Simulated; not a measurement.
# C₂H₉BSi: a spread of methods and bases, part 2 of 2

Gaussian basis; the settings change from run to run. Earlier steps stand in the parts before.

### 8 wPBEh/aug-cc-pVDZ

Set apart from the defaults: atoms shaken by 0.08 Å, a point charge of 0.50 e beside it.

in.yaml

```yaml
crystal:
  periodic: [false, false, false]
  atoms:
    - {symbol: C, position_ang: [0.016114, 1.642965, -0.796164]}
    - {symbol: B, position_ang: [0.112181, 0.239640, 0.175448]}
    - {symbol: C, position_ang: [1.144344, -0.071947, 1.118462]}
    - {symbol: Si, position_ang: [-1.096420, -1.387785, -0.422081]}
    - {symbol: H, position_ang: [-0.396799, 1.551589, -1.727896]}
    - {symbol: H, position_ang: [-0.741982, 1.994828, -0.057409]}
    - {symbol: H, position_ang: [0.843089, 2.168832, -0.630361]}
    - {symbol: H, position_ang: [0.871172, -0.553419, 1.962067]}
    - {symbol: H, position_ang: [2.084435, -0.553894, 0.841515]}
    - {symbol: H, position_ang: [1.558039, 1.053307, 1.707269]}
    - {symbol: H, position_ang: [-0.452878, -2.100058, -1.745949]}
    - {symbol: H, position_ang: [-1.205643, -2.602337, 0.452588]}
    - {symbol: H, position_ang: [-2.490442, -1.154537, -0.901004]}
basis:
  gaussian: {orbitals: aug-cc-pVDZ, point_charges: [{charge: 0.50, position_ang: [6.500, -0.285, 0.632]}]}
hamiltonian: {xc: {name: wPBEh}}
output: {forces: true}
```

Run with:

```bash
$ dft run in.yaml --threads 4 --pin off --events-out ev --progress --plain --max-ram 10444MiB
```

Output:

```text
Functional definition: wPBEh
  name "wPBEh"
  cite "Heyd, Scuseria & Ernzerhof, J. Chem. Phys. 118, 8207 (2003) doi:10.1063/1.1564060"
  cite "Krukau, Vydrov, Izmaylov & Scuseria, J. Chem. Phys. 125, 224106 (2006) doi:10.1063/1.2404663"
  cite "Heyd & Scuseria, J. Chem. Phys. 120, 7274 (2004) doi:10.1063/1.1668634"
  cite "Ernzerhof & Perdew, J. Chem. Phys. 109, 3313 (1998) doi:10.1063/1.476928"
  cite "Perdew, Burke & Ernzerhof, Phys. Rev. Lett. 77, 3865 (1996) doi:10.1103/PhysRevLett.77.3865"
  parent pbe
  parameter a = 0.25
  parameter omega = 0.11/bohr
  exchange = wpbe_x - a*pbe_x_sr(omega) + a*exact_x_sr(omega)
  correlation = pbe_c
1737 factors; integrals over basis functions are off by at most 5.8e-4 eV
251 factors; integrals over basis functions are off by at most 5.9e-7 eV
mean field evaluation 1: about -10753.2638 eV, gradient 7.1e1 eV
mean field evaluation 2: about -10745.2993 eV, gradient 8.4e1 eV
mean field evaluation 4: about -10765.9450 eV, gradient 5.0e0 eV
mean field evaluation 8: about -10766.0364 eV, gradient 2.9e-1 eV
mean field evaluation 16: about -10766.0366 eV, gradient 2.3e-5 eV
mean field -10766.03658616 eV, -395.6445470597 hartree, gradient 2.3e-5 eV, S^2 0.000000; 0 other end points of the search recorded, 0 dependent functions left out
the calculation of the forces begins
reference -10766.03669781 eV, -395.6445511628 hartree; 20, 20 occupied and 157, 157 virtual orbitals, 1737 factors
Total energy: -10766.03669781 eV, -395.6445511628 hartree
Atom 0 at     0.016114     1.642965    -0.796164 Å, force    -2.571442    -4.787119     4.989577 eV/Å
Atom 1 at     0.112181     0.239640     0.175448 Å, force    -2.723351     0.843741    -5.825673 eV/Å
Atom 2 at     1.144344    -0.071947     1.118462 Å, force     4.808324     4.947915     2.787911 eV/Å
Atom 3 at    -1.096420    -1.387785    -0.422081 Å, force     0.556607    -0.687125    -1.357111 eV/Å
Atom 4 at    -0.396799     1.551589    -1.727896 Å, force    -1.047214    -0.141628    -2.577957 eV/Å
Atom 5 at    -0.741982     1.994828    -0.057409 Å, force    -0.265603     0.692538    -0.413468 eV/Å
Atom 6 at     0.843089     2.168832    -0.630361 Å, force     3.801552     2.709808     0.176152 eV/Å
Atom 7 at     0.871172    -0.553419     1.962067 Å, force    -1.375002    -2.261373     3.068755 eV/Å
Atom 8 at     2.084435    -0.553894     0.841515 Å, force     0.028155     0.035353    -0.686223 eV/Å
Atom 9 at     1.558039     1.053307     1.707269 Å, force    -0.837045    -2.809487    -1.825171 eV/Å
Atom 10 at    -0.452878    -2.100058    -1.745949 Å, force    -0.322686     0.967243     1.232338 eV/Å
Atom 11 at    -1.205643    -2.602337     0.452588 Å, force     0.102679     0.166328     0.372411 eV/Å
Atom 12 at    -2.490442    -1.154537    -0.901004 Å, force    -0.164733     0.322174     0.061569 eV/Å
Dipole moment:     0.102400     0.247745     0.239007 e Å
```

Run time: 3.2 s. Hardware: 4 threads of Arm Neoverse V2, shared host; peak memory 0.56 GiB.

Largest force 7.441 eV/Å, dipole 1.73 D.

### 9 wPBEh/STO-3G

Options: coordinates scaled by 1.05.

in.yaml

```yaml
crystal:
  periodic: [false, false, false]
  atoms:
    - {symbol: C, position_ang: [-0.037598, 1.562114, -0.734470]}
    - {symbol: B, position_ang: [0.107644, 0.146081, 0.077582]}
    - {symbol: C, position_ang: [1.195431, -0.013143, 1.292560]}
    - {symbol: Si, position_ang: [-1.117800, -1.498445, -0.509179]}
    - {symbol: H, position_ang: [-0.422031, 1.483823, -1.811994]}
    - {symbol: H, position_ang: [-0.853504, 2.143354, -0.153094]}
    - {symbol: H, position_ang: [0.903961, 2.219307, -0.702966]}
    - {symbol: H, position_ang: [0.858335, -0.692522, 2.153309]}
    - {symbol: H, position_ang: [2.101929, -0.554248, 0.817167]}
    - {symbol: H, position_ang: [1.591620, 0.980026, 1.711296]}
    - {symbol: H, position_ang: [-0.499241, -2.144090, -1.799638]}
    - {symbol: H, position_ang: [-1.240671, -2.631665, 0.564283]}
    - {symbol: H, position_ang: [-2.566551, -1.037237, -0.889316]}
basis:
  gaussian: {orbitals: STO-3G}
hamiltonian: {xc: {name: wPBEh}}
output: {forces: true}
```

The command is unchanged.

Output:

```text
Functional definition: wPBEh
  name "wPBEh"
  cite "Heyd, Scuseria & Ernzerhof, J. Chem. Phys. 118, 8207 (2003) doi:10.1063/1.1564060"
  cite "Krukau, Vydrov, Izmaylov & Scuseria, J. Chem. Phys. 125, 224106 (2006) doi:10.1063/1.2404663"
  cite "Heyd & Scuseria, J. Chem. Phys. 120, 7274 (2004) doi:10.1063/1.1668634"
  cite "Ernzerhof & Perdew, J. Chem. Phys. 109, 3313 (1998) doi:10.1063/1.476928"
  cite "Perdew, Burke & Ernzerhof, Phys. Rev. Lett. 77, 3865 (1996) doi:10.1103/PhysRevLett.77.3865"
  parent pbe
  parameter a = 0.25
  parameter omega = 0.11/bohr
  exchange = wpbe_x - a*pbe_x_sr(omega) + a*exact_x_sr(omega)
  correlation = pbe_c
419 factors; integrals over basis functions are off by at most 7.7e-5 eV
85 factors; integrals over basis functions are off by at most 2.2e-7 eV
mean field evaluation 1: about -10641.7449 eV, gradient 1.4e1 eV
mean field evaluation 2: about -10641.9985 eV, gradient 1.1e1 eV
mean field evaluation 4: about -10642.4326 eV, gradient 3.7e-1 eV
mean field evaluation 8: about -10642.3435 eV, gradient 2.3e-3 eV
mean field -10642.34352205 eV, -391.0989107957 hartree, gradient 1.4e-5 eV, S^2 0.000000; 0 other end points of the search recorded, 0 dependent functions left out
the calculation of the forces begins
reference -10642.34354814 eV, -391.0989117547 hartree; 20, 20 occupied and 13, 13 virtual orbitals, 419 factors
Total energy: -10642.34354814 eV, -391.0989117547 hartree
Atom 0 at    -0.037598     1.562114    -0.734470 Å, force    -0.389954     0.459672     0.431269 eV/Å
Atom 1 at     0.107644     0.146081     0.077582 Å, force    -0.436980    -0.577738    -0.284253 eV/Å
Atom 2 at     1.195431    -0.013143     1.292560 Å, force     0.569868    -0.272805    -0.231476 eV/Å
Atom 3 at    -1.117800    -1.498445    -0.509179 Å, force    -0.104950    -0.245961    -0.379764 eV/Å
Atom 4 at    -0.422031     1.483823    -1.811994 Å, force     0.710217     0.013959     1.675647 eV/Å
Atom 5 at    -0.853504     2.143354    -0.153094 Å, force     1.296928    -0.845195    -0.936080 eV/Å
Atom 6 at     0.903961     2.219307    -0.702966 Å, force    -1.469372    -1.095764    -0.108396 eV/Å
Atom 7 at     0.858335    -0.692522     2.153309 Å, force     0.410638     1.152474    -1.325773 eV/Å
Atom 8 at     2.101929    -0.554248     0.817167 Å, force    -1.387390     0.891020     0.767443 eV/Å
Atom 9 at     1.591620     0.980026     1.711296 Å, force    -0.710921    -1.580489    -0.628501 eV/Å
Atom 10 at    -0.499241    -2.144090    -1.799638 Å, force    -0.996472     0.998458     2.059324 eV/Å
Atom 11 at    -1.240671    -2.631665     0.564283 Å, force     0.211366     1.826648    -1.671010 eV/Å
Atom 12 at    -2.566551    -1.037237    -0.889316 Å, force     2.297021    -0.724281     0.631569 eV/Å
Dipole moment:     0.087387     0.120869     0.060501 e Å
```

It took 0.55 s on 4 threads of Arm Neoverse V2, shared host.

Largest force 2.496 eV/Å, dipole 0.77 D.

### 10 B2GP-PLYP/6-31++G**

in.yaml

```yaml
crystal:
  periodic: [false, false, false]
  atoms:
    - {symbol: C, position_ang: [-0.035808, 1.487728, -0.699495]}
    - {symbol: B, position_ang: [0.102518, 0.139125, 0.073887]}
    - {symbol: C, position_ang: [1.138506, -0.012517, 1.231010]}
    - {symbol: Si, position_ang: [-1.064572, -1.427090, -0.484932]}
    - {symbol: H, position_ang: [-0.401934, 1.413164, -1.725709]}
    - {symbol: H, position_ang: [-0.812861, 2.041289, -0.145804]}
    - {symbol: H, position_ang: [0.860915, 2.113625, -0.669491]}
    - {symbol: H, position_ang: [0.817462, -0.659545, 2.050771]}
    - {symbol: H, position_ang: [2.001837, -0.527855, 0.778255]}
    - {symbol: H, position_ang: [1.515829, 0.933358, 1.629805]}
    - {symbol: H, position_ang: [-0.475467, -2.041991, -1.713941]}
    - {symbol: H, position_ang: [-1.181592, -2.506347, 0.537412]}
    - {symbol: H, position_ang: [-2.444334, -0.987845, -0.846968]}
basis:
  gaussian: {orbitals: "6-31++G**"}
hamiltonian: {xc: {name: B2GP-PLYP}}
```

The command is unchanged.

Output:

```text
Functional definition: B2GP-PLYP
  name "B2GP-PLYP"
  cite "Karton, Tarnopolsky, Lamère, Schatz & Martin, J. Phys. Chem. A 112, 12868 (2008) doi:10.1021/jp801805p"
  cite "Becke, Phys. Rev. A 38, 3098 (1988) doi:10.1103/PhysRevA.38.3098"
  cite "Lee, Yang & Parr, Phys. Rev. B 37, 785 (1988) doi:10.1103/PhysRevB.37.785"
  parameter a = 0.65
  parameter c = 0.36
  exchange = (1 - a)*b88_x + a*exact_x
  correlation = (1 - c)*lyp_c + c*(mp2_os + mp2_ss)
1203 factors; integrals over basis functions are off by at most 1.3e-3 eV
mean field evaluation 1: about -10753.4316 eV, gradient 5.0e1 eV
mean field evaluation 2: about -10753.4820 eV, gradient 5.0e1 eV
mean field evaluation 4: about -10759.6734 eV, gradient 2.2e0 eV
mean field evaluation 8: about -10759.6989 eV, gradient 1.1e-1 eV
mean field evaluation 16: about -10759.6989 eV, gradient 3.6e-5 eV
mean field -10759.69893656 eV, -395.4116427325 hartree, gradient 6.7e-6 eV, S^2 0.000000; 0 other end points of the search recorded, 0 dependent functions left out
8 core orbitals not correlated: weight in the atoms' cores, before any rotation towards them, 1.000 or more for the frozen orbitals, at most 0.000 for the correlated occupied ones
reference -10759.69912008 eV, -395.4116494769 hartree; 12, 12 occupied and 114, 114 virtual orbitals, 1203 factors
second order -15.10639503 eV of doubles, -0.00000000 eV of singles
Total energy: -10765.13742229 eV, -395.6115033969 hartree
```

It took 2 s on 4 threads of Arm Neoverse V2, shared host; peak memory 0.26 GiB.

### 11 All runs side by side

```
              level  charge  multiplicity              geometry  functions  energy (eV)    time
     BLYP/def2-SVPD       1             2               relaxed        156   -10758.451     8 s
revPBE0/def2-mTZVPP       0             1                shaken        129   -10772.728  0.85 s
      B97/def2-SVPD       0             1               relaxed        156   -10768.296   3.9 s
    wPBEh/def2-SVPD      -1             2               relaxed        156   -10763.299   4.5 s
PBE-QIDH/def2-mTZVP       0             3               relaxed        106   -10759.574    11 s
 B2PLYP/def2-mTZVPP       0             1               relaxed        129   -10768.400    13 s
  wPBEh/aug-cc-pVDZ       0             1  shaken, point charge        177   -10766.037   3.2 s
       wPBEh/STO-3G       0             1                scaled         33   -10642.344  0.55 s
B2GP-PLYP/6-31++G**       0             1               relaxed        134   -10765.137     2 s
```

### 12 Outcome

The summary covers parts 1 to 2.

| quantity | value |
| --- | --- |
| runs | 9 |
| quickest | wPBEh/STO-3G, 0.55 s |
| slowest | B2PLYP/def2-mTZVPP, 13 s |
| spread of total energies, same state and geometry | 3.3 eV |
| dipole, same state and geometry | 1.28 to 1.30 D |

B2PLYP/def2-mTZVPP took 23 times as long as wPBEh/STO-3G. The jobs differ in tasks and options as well as level. The totals spread over 3 eV; they can't be compared across methods or bases. At the PBE0-D4/def2-TZVP geometry and in the same state, the sound runs without point charges leave forces up to 0.32 eV/Å (B97/def2-SVPD), against 2.5 eV/Å where the atoms were moved.
